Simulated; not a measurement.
# SiS2: lattice vibrations and screening, part 3 of 3

Aim: for SiS2, relax the cell, relax to small forces and stress, compute its response and compute the phonons at Γ and, if it has a gap, its response to an electric field.

DFT PBE+D3(BJ), scalar-relativistic, plane waves, PAW.

## 5. Zone-centre modes

Contents of input.yaml:

```yaml
crystal:
  lattice:
    - [-2.7079890393, 4.7758629958, 2.7679612701]
    - [2.7079890393, -4.7758629958, 2.7679612701]
    - [2.7079890393, 4.7758629958, -2.7679612701]
  atoms:
    - { symbol: Si, position: [0.75, 0.75, 0.0] }
    - { symbol: Si, position: [0.25, 0.25, 0.0] }
    - { symbol: S, position: [0.1194062269, 0.2167272604, 0.3361334874] }
    - { symbol: S, position: [0.8805937731, 0.7832727396, 0.6638665126] }
    - { symbol: S, position: [0.6194062269, 0.2832727396, 0.9026789665] }
    - { symbol: S, position: [0.3805937731, 0.7167272604, 0.0973210335] }
basis:
  ecutwfc: 240.0
kpoints:
  mp_grid: { grid: [6, 6, 6] }
hamiltonian:
  xc: pbe
  dispersion: d3bj
scf:
  occupations: { method: fixed }
output:
  eigenvalues: true
phonons:
  method: dfpt
  dielectric: true
  rigid_motions: translations
  eigenvectors: true
```

On the command line:

```bash
dft run input.yaml --threads 1 --pin off --max-ram 2560MiB --backend cpu --events-out ev --progress --plain --runs-dir out
```

Output:

```text
Warning: basis.ecutwfc = 240 eV is below the records' recommended 420 eV, and the density's cutoff is lower with it unless basis.ecutrho_ratio is high enough to keep the records' density cutoff: compare with a run at a higher cutoff
Warning: RAYON_NUM_THREADS=1 ignored (pool sized by the plan → 1); use --threads N
Engine: dft, x86_64-unknown-linux-gnu
Pseudopotentials: kind: paw
Pseudopotential: Si, paw, valence charge 4, recommended cutoff 420 eV (normal), Si.paw
Pseudopotential: S, paw, valence charge 6, recommended cutoff 420 eV (normal), S.paw
Functional definition: PBE
  parameter kappa = 0.804
  parameter beta = 0.06672455060314922
  exchange = pbe_x(kappa = kappa, mu = beta*pi^2/3)
  correlation = pbe_c(beta = beta)
Crystal: 6 atoms, lattice volume = 143.192 Å³
Basis set: ecut = 240 eV, 1205 PW (Γ), exchange–correlation on 64×64×64 points (8 copies of the dense FFT grid, shifted against one another)
Bands: 22, of which v1, the nominal top of the filled ones, is band 16 counted from 1 (15 counted from 0)
Symmetry: 8 space group operations
k-points: 112 of 216 (irreducible under 1 space group operation, time reversal used)
Non-local potential: Si, projectors of the file, l = 0: 2, l = 1: 2, l = 2: 2
Non-local potential: S, projectors of the file, l = 0: 2, l = 1: 2, l = 2: 2
PAW form: soft (Blöchl's): semilocal exchange-correlation on the pseudo side does not see the compensation charge
PAW one-centre angular grid: Si, 110 points (default); XC on 64 Gauss nodes
PAW one-centre angular grid: S, 110 points (default); XC on 64 Gauss nodes
Initial density: superposition of atomic densities (neutral atoms: chi_scale 0, normalization atom), corrected by the library's trained network
Initial wavefunctions: pseudopotential atomic-orbital guess
Functional: x = pbe(κ = 0.804, μ = 0.2195149727645171), c = pbe(β = 0.06672455060314922)
SCF iter   1: F=—  HF=-4884.717446 eV  |F-HF|=—  |Δ(HF+E_count)|=         —  Δρ=3.16e-3  dr2=3.27e-3  ethr=1.77e-3  ⟨swp⟩=5.0  Hψ=11280  notcnv=0  defer=403
preconditioner: auto → Resta (q_TF=auto, 2.125 Å⁻¹)  ε∞=4.0  [insulator: Δε(μ)=2.643 eV  Ē_g=10.203 eV  n_scr=22 (ndim 8)  ℏωp=17.6 eV  f_vac=0.004  ε∞_Penn≈4.0]
SCF iter   2: F=—  HF=-4884.717041 eV  |F-HF|=—  |Δ(HF+E_count)|=   4.05e-4  Δρ=1.65e-3  dr2=8.14e-4  ethr=1.02e-5  ⟨swp⟩=2.3  Hψ=5415  notcnv=0  defer=448
SCF iter   3: F=—  HF=-4884.719199 eV  |F-HF|=—  |Δ(HF+E_count)|=   2.16e-3  Δρ=3.31e-4  dr2=2.04e-4  ethr=2.54e-6  ⟨swp⟩=2.0  Hψ=3827  notcnv=0  defer=448
SCF iter   4: F=—  HF=-4884.719234 eV  |F-HF|=—  |Δ(HF+E_count)|=   3.51e-5  Δρ=1.03e-4  dr2=2.16e-5  ethr=6.39e-7  ⟨swp⟩=2.8  Hψ=3736  notcnv=0  defer=348
SCF iter   5: F=—  HF=-4884.719242 eV  |F-HF|=—  |Δ(HF+E_count)|=   8.10e-6  Δρ=2.02e-5  dr2=5.46e-7  ethr=6.76e-8  ⟨swp⟩=2.0  Hψ=3567  notcnv=0  defer=193
SCF iter   6: F=—  HF=-4884.719243 eV  |F-HF|=—  |Δ(HF+E_count)|=   1.65e-6  Δρ=4.23e-6  dr2=3.81e-8  ethr=1.71e-9  ⟨swp⟩=2.0  Hψ=3962  notcnv=0  defer=184
SCF iter   7: F=—  HF=-4884.719243 eV  |F-HF|=—  |Δ(HF+E_count)|=   1.94e-8  Δρ=9.64e-7  dr2=1.96e-9  ethr=1.19e-10  ⟨swp⟩=2.0  Hψ=3507  notcnv=0  defer=184
SCF iter   8: F=-4884.719243 eV  HF=-4884.719243 eV  |F-HF|=3.00e-11  |Δ(HF+E_count)|=  9.12e-10  Δρ=1.28e-7  dr2=2.75e-11  ethr=1.00e-12  ⟨swp⟩=11.8  Hψ=18686  notcnv=0
SCF 1 converged in 8 iterations: F = -4884.719243 eV  dr2 = 2.75e-11
NSCF: frozen V_eff on 5 k-points
DFPT response loops at Γ: preconditioner auto → none (the input reference at scf.mixing.eps_inf says where Resta's filter doesn't serve); β = 0.50; Broyden in place of MSR1
── the response to a field inside a basis, on 6×6×6 k-points: an SCF that follows is theirs, and a resumed run solves both again ──
Bands: 17, of which v1, the nominal top of the filled ones, is band 16 counted from 1 (15 counted from 0)
k-points: 45 of 216
Initial density: handed on by an earlier stage of this run
Initial wavefunctions: pseudopotential atomic-orbital guess (no wavefunctions were taken with the density)
Eigensolver: Dense (45 Hₖ)
SCF iter   1: F=—  HF=-4884.942052 eV  |F-HF|=—  |Δ(HF+E_count)|=         —  Δρ=1.54e-3  dr2=7.84e-4  ethr=1.00e-1
preconditioner: auto → Resta (q_TF=auto, 2.125 Å⁻¹)  ε∞=4.9  [insulator: Δε(μ)=2.632 eV  Ē_g=8.856 eV  n_scr=22 (ndim 8)  ℏωp=17.6 eV  f_vac=0.001  ε∞_Penn≈4.9]
SCF iter   2: F=—  HF=-4884.942655 eV  |F-HF|=—  |Δ(HF+E_count)|=   6.02e-4  Δρ=7.99e-4  dr2=2.03e-4  ethr=2.45e-6
SCF iter   3: F=—  HF=-4884.942903 eV  |F-HF|=—  |Δ(HF+E_count)|=   2.49e-4  Δρ=3.66e-5  dr2=8.74e-7  ethr=6.35e-7
SCF iter   4: F=-4884.942904 eV  HF=-4884.942904 eV  |F-HF|=1.80e-8  |Δ(HF+E_count)|=   3.80e-7  Δρ=6.73e-6  dr2=6.50e-8  ethr=2.73e-9
SCF 1 converged in 4 iterations: F = -4884.942904 eV  dr2 = 6.50e-8
DFPT response loops at Γ: mixed as the last ones told, above
SCF converged after 8 iterations
Free energy (F): -4884.719243 eV
Harris-Foulkes:  -4884.719243 eV  (|F-HF|=3.00e-11)
Internal energy: -4884.719243 eV  (E = F + TS)
E sigma→0 (E₀):  -4884.719243 eV
Fermi energy:    3.266498 eV
--- Per-component energies (eV) ---
  E_band       = -72.357774
  E_kinetic    = 512.215297
  E_local      = -794.412503  (includes V_loc(G=0)·N_el)
  E_nonlocal   = 164.996369
  E_hartree    = 257.261571
  E_xc         = -499.871465
  E_vxc        = -444.503898  (∫ρ·V_xc dr)
  E_paw        = -3427.032679  (= ΣΔE_a)
  E_vpaw       = -25.176298  (= ΣTr[D̂ρ^β])
  E_aug_tail   = 0.000175  (compensation charges beyond the density's cutoff)
  E_ewald      = -1096.401727
  E_disp       = -1.474282  (pairwise vdW)
  E_smearing   = -0.000000  (= −TS)
  E_closure    = 0.000000  (closes the sum)
  Σ components = -4884.719243   (vs F -4884.719243, Δ=0.00e0)
--- Band table (eV; the first three rows and the last of 112) ---
  k-point 0: bands = ["-11.3843", "-9.2372", "-8.7030", "-8.5467", "-4.2923", "-2.7937", "-1.5113", "-0.7507", "-0.5026", "0.3461", "0.3608", "1.1877", "1.6532", "2.5429", "2.5941", "2.6196", "6.6559", "7.0512", "7.2024", "8.7588", "9.2669", "9.5091"]
  k-point 1: bands = ["-11.3441", "-9.2403", "-8.7478", "-8.5908", "-4.2968", "-2.6931", "-1.5478", "-0.6842", "-0.5263", "0.2950", "0.4388", "1.4072", "1.5867", "2.1091", "2.5002", "2.8466", "6.9315", "7.1640", "7.5500", "8.5101", "8.9947", "9.2387"]
  k-point 2: bands = ["-11.2603", "-9.2450", "-8.8685", "-8.6585", "-4.3054", "-2.4783", "-1.5737", "-0.7095", "-0.3887", "0.1783", "0.7422", "1.3053", "1.4261", "1.7860", "2.4040", "3.1297", "7.2388", "7.6579", "8.0485", "8.0769", "8.5717", "9.1939"]
  k-point 111: bands = ["-11.1917", "-9.2882", "-8.9652", "-8.7115", "-4.4606", "-2.2870", "-1.1329", "-0.2755", "-0.1617", "0.8569", "0.9893", "1.1658", "1.1838", "1.3130", "1.8740", "2.9320", "5.9174", "7.0328", "7.3473", "8.2025", "8.3924", "8.9609"]
--- Phonons (Γ-DFPT): 6 representative perturbations + reference, on 112 of 216 k-points (Σ response iterations 18) ---
  k mesh reduced under 1 symmetry operation, with k and −k counted as one. Each operation leaves every solved perturbation unchanged. A smaller set is not considered because the run solves the response to a homogeneous field
  ASR residual: 1.987e-4 → 0.000e0 eV/Å²; symmetrization residual: 2.540e-6 eV/Å²
  pairwise dispersion correction: d3bj (s6 = 1.0, s8 = 0.7875, a1 = 0.4289, a2_bohr = 4.4407), with the weights of each atom's references fixed at the reference crystal's, and the forces and stress that the weights' published response gives there kept as a pressure on the atom's counted neighbours (hamiltonian.dispersion)
  ASR residual per site (eV/Å²): 1.99e-4 1.99e-4 5.44e-5 5.44e-5 5.44e-5 5.44e-5
  Γ frequencies (cm⁻¹): 0.00 0.00 0.00 83.12 143.39 167.58 176.28 181.12 188.82 335.95 358.33 422.56 425.97 431.03 462.10 571.58 576.18 616.33
  ε∞ (high-frequency dielectric tensor):
        3.657749     0.000000     0.000000
        0.000000     3.845224     0.000000
        0.000000     0.000000     5.300610
  ε⁰ (static dielectric tensor: ions relaxed, cell fixed):
        3.943045     0.000000     0.000000
        0.000000     4.136602    -0.000000
        0.000000    -0.000000     8.297272
  ε⁰ − ε∞ (ionic part):
        0.285296     0.000000     0.000000
        0.000000     0.291378    -0.000000
        0.000000    -0.000000     2.996662
  softest optical mode at Γ: 83.12 cm⁻¹; the repairs (sum rule, projections) moved no ω² at Γ by more than (1.55 cm⁻¹)²
  Born effective charges Z* (e; rows j = field, columns β = displacement):
    site 0:
         1.42642    0.00000    0.00000
         0.00000    1.48468   -0.00000
        -0.00000    0.00000    4.26427
    site 1:
         1.42642    0.00000    0.00000
         0.00000    1.48468   -0.00000
        -0.00000    0.00000    4.26427
    site 2:
        -0.71321   -0.31957   -0.00000
        -0.39367   -0.74234    0.00000
         0.00000   -0.00000   -2.13213
    site 3:
        -0.71321   -0.31957    0.00000
        -0.39367   -0.74234   -0.00000
        -0.00000   -0.00000   -2.13213
    site 4:
        -0.71321    0.31957    0.00000
         0.39367   -0.74234    0.00000
        -0.00000   -0.00000   -2.13213
    site 5:
        -0.71321    0.31957    0.00000
         0.39367   -0.74234   -0.00000
         0.00000   -0.00000   -2.13213
  Z* charge neutrality: 9.611e-3 e pre-enforcement
  solved inside a basis spanned on kpoints, on 6×6×6 k-points, its susceptibility summed on 8×10×8: ε∞ is read to err by 2.7e-2, Z* by 2.2e-2 e (field_mesh: kpoints solves on kpoints); Z* is corrected for what the basis lacks
  optical modes at Γ without the LO–TO term, one row a degenerate level:
      ω (cm⁻¹)  modes    IR ((D/Å)²/amu)
         83.12      1             0.0000
        143.39      1             0.0000
        167.58      1             0.0000
        176.28      1             0.0000
        181.12      1             0.1379
        188.82      1             0.0903
        335.95      1             0.0000
        358.33      1             0.0000
        422.56      1             0.0000
        425.97      1             0.0000
        431.03      1             0.0000
        462.10      1            42.9603
        571.58      1             5.5634
        576.18      1             4.9630
        616.33      1             0.0000
  optical modes at Γ + LO–TO along q̂ = [1.0000, 0.0000, 0.0000]:
      ω (cm⁻¹)  modes    IR ((D/Å)²/amu)
         83.12      1             0.0000
        143.39      1             0.0000
        167.58      1             0.0000
        176.28      1             0.0000
        182.57      1             0.1210
        188.82      1             0.0903
        335.95      1             0.0000
        358.33      1             0.0000
        422.56      1             0.0000
        425.97      1             0.0000
        431.03      1             0.0000
        462.10      1            42.9603
        571.58      1             5.5634
        593.49      1             4.9800
        616.33      1             0.0000
  optical modes at Γ + LO–TO along q̂ = [0.0000, 1.0000, 0.0000]:
      ω (cm⁻¹)  modes    IR ((D/Å)²/amu)
         83.12      1             0.0000
        143.39      1             0.0000
        167.58      1             0.0000
        176.28      1             0.0000
        181.12      1             0.1379
        189.68      1             0.0783
        335.95      1             0.0000
        358.33      1             0.0000
        422.56      1             0.0000
        425.97      1             0.0000
        431.03      1             0.0000
        462.10      1            42.9603
        576.18      1             4.9630
        590.15      1             5.5755
        616.33      1             0.0000
  optical modes at Γ + LO–TO along q̂ = [0.0000, 0.0000, 1.0000]:
      ω (cm⁻¹)  modes    IR ((D/Å)²/amu)
         83.12      1             0.0000
        143.39      1             0.0000
        167.58      1             0.0000
        176.28      1             0.0000
        181.12      1             0.1379
        188.82      1             0.0903
        335.95      1             0.0000
        358.33      1             0.0000
        422.56      1             0.0000
        425.97      1             0.0000
        431.03      1             0.0000
        571.58      1             5.5634
        576.18      1             4.9630
        578.15      1            42.9603
        616.33      1             0.0000
```

Wall time 4.6 min (1 thread of Intel Xeon Platinum 8259CL at 2.50GHz (Skylake/Cascade Lake), shared host); peak memory 1 GiB.

Optical levels at the zone centre, without the three acoustic modes and without the macroscopic field of LO modes (i: imaginary):

| cm⁻¹ | meV | modes | IR intensity ((D/Å)²/amu) |
| --- | --- | --- | --- |
| 83 | 10.3 | 1 | 0.00 |
| 143 | 17.8 | 1 | 0.00 |
| 168 | 20.8 | 1 | 0.00 |
| 176 | 21.9 | 1 | 0.00 |
| 181 | 22.5 | 1 | 0.14 |
| 189 | 23.4 | 1 | 0.09 |
| 336 | 41.7 | 1 | 0.00 |
| 358 | 44.4 | 1 | 0.00 |
| 423 | 52.4 | 1 | 0.00 |
| 426 | 52.8 | 1 | 0.00 |
| 431 | 53.4 | 1 | 0.00 |
| 462 | 57.3 | 1 | 42.96 |
| 572 | 70.9 | 1 | 5.56 |
| 576 | 71.4 | 1 | 4.96 |
| 616 | 76.4 | 1 | 0.00 |

Displacements in the lowest optical mode (83 cm⁻¹), eigenvector over the root of the mass, scaled so that the longest move is 1.

| atom | x | y | z |
| --- | --- | --- | --- |
| Si1 | 0.00 | 0.00 | 0.03 |
| Si2 | 0.00 | 0.00 | -0.03 |
| S3 | 0.70 | -0.71 | 0.00 |
| S4 | -0.70 | 0.71 | 0.00 |
| S5 | 0.70 | 0.71 | 0.00 |
| S6 | -0.70 | -0.71 | 0.00 |

Displacements in the highest mode (616 cm⁻¹), eigenvector over the root of the mass, scaled so that the longest move is 1.

| atom | x | y | z |
| --- | --- | --- | --- |
| Si1 | 0.00 | 0.00 | 1.00 |
| Si2 | 0.00 | 0.00 | -1.00 |
| S3 | -0.30 | -0.27 | 0.00 |
| S4 | 0.30 | 0.27 | 0.00 |
| S5 | -0.30 | 0.27 | 0.00 |
| S6 | 0.30 | -0.27 | 0.00 |

Born effective charges (e), diagonal parts, one row a distinct site:

| atom | Z*xx | Z*yy | Z*zz | mean |
| --- | --- | --- | --- | --- |
| Si1 | 1.43 | 1.48 | 4.26 | 2.39 |
| S3 | -0.71 | -0.74 | -2.13 | -1.20 |

Each polar mode adds Δε = (4.92064×10⁷/V)·S/ν² along z (S its oscillator strength in e²/amu, ν in cm⁻¹, V = 143.19 Å³):

| ν (cm⁻¹) | S_zz | Δε |
| --- | --- | --- |
| 462.1 | 1.8621 | 3.00 |

The sum is 3.00; with ε∞,zz = 5.30 that makes 8.30, and the run's static tensor has 8.30.

For a wave vector along z the longitudinal modes lie at 578 cm⁻¹. The Lyddane–Sachs–Teller product Π(ν_LO/ν_TO)² = 1.57 matches ε0/ε∞ = 1.57.

## 6. Results

The summary covers parts 1 to 3. Changes of volume or cell count from the first structure of part 1.

| quantity | value |
| --- | --- |
| relaxed cell (conventional) | a = 5.416 Å, b = 9.552 Å, c = 5.536 Å, α = 90.00°, β = 90.00°, γ = 90.00° |
| space group (0.01 Å) | Ibam (No. 72) |
| volume | 23.87 Å³/atom |
| optical modes at Γ (without the LO field) | 83 to 616 cm⁻¹ |
| ε∞, principal values | 3.66, 3.85, 5.30 |
| ε0 with the ions free | 3.9, 4.1, 8.3 |
| mean Born charges | Si +2.39, S -1.20 e |
| LO modes for q along z | 578 cm⁻¹ |

The relaxed volume is 2.9 % smaller than at the start. The start is a reported cell, which holds thermal expansion that this zero-temperature run lacks. All optical modes at Γ are real, so no distortion that keeps the cell lowers the energy to second order; that says nothing of other wave vectors. Of the static screening, 22 % comes from the ions' motion. The settings are coarse, so take the values as rough.
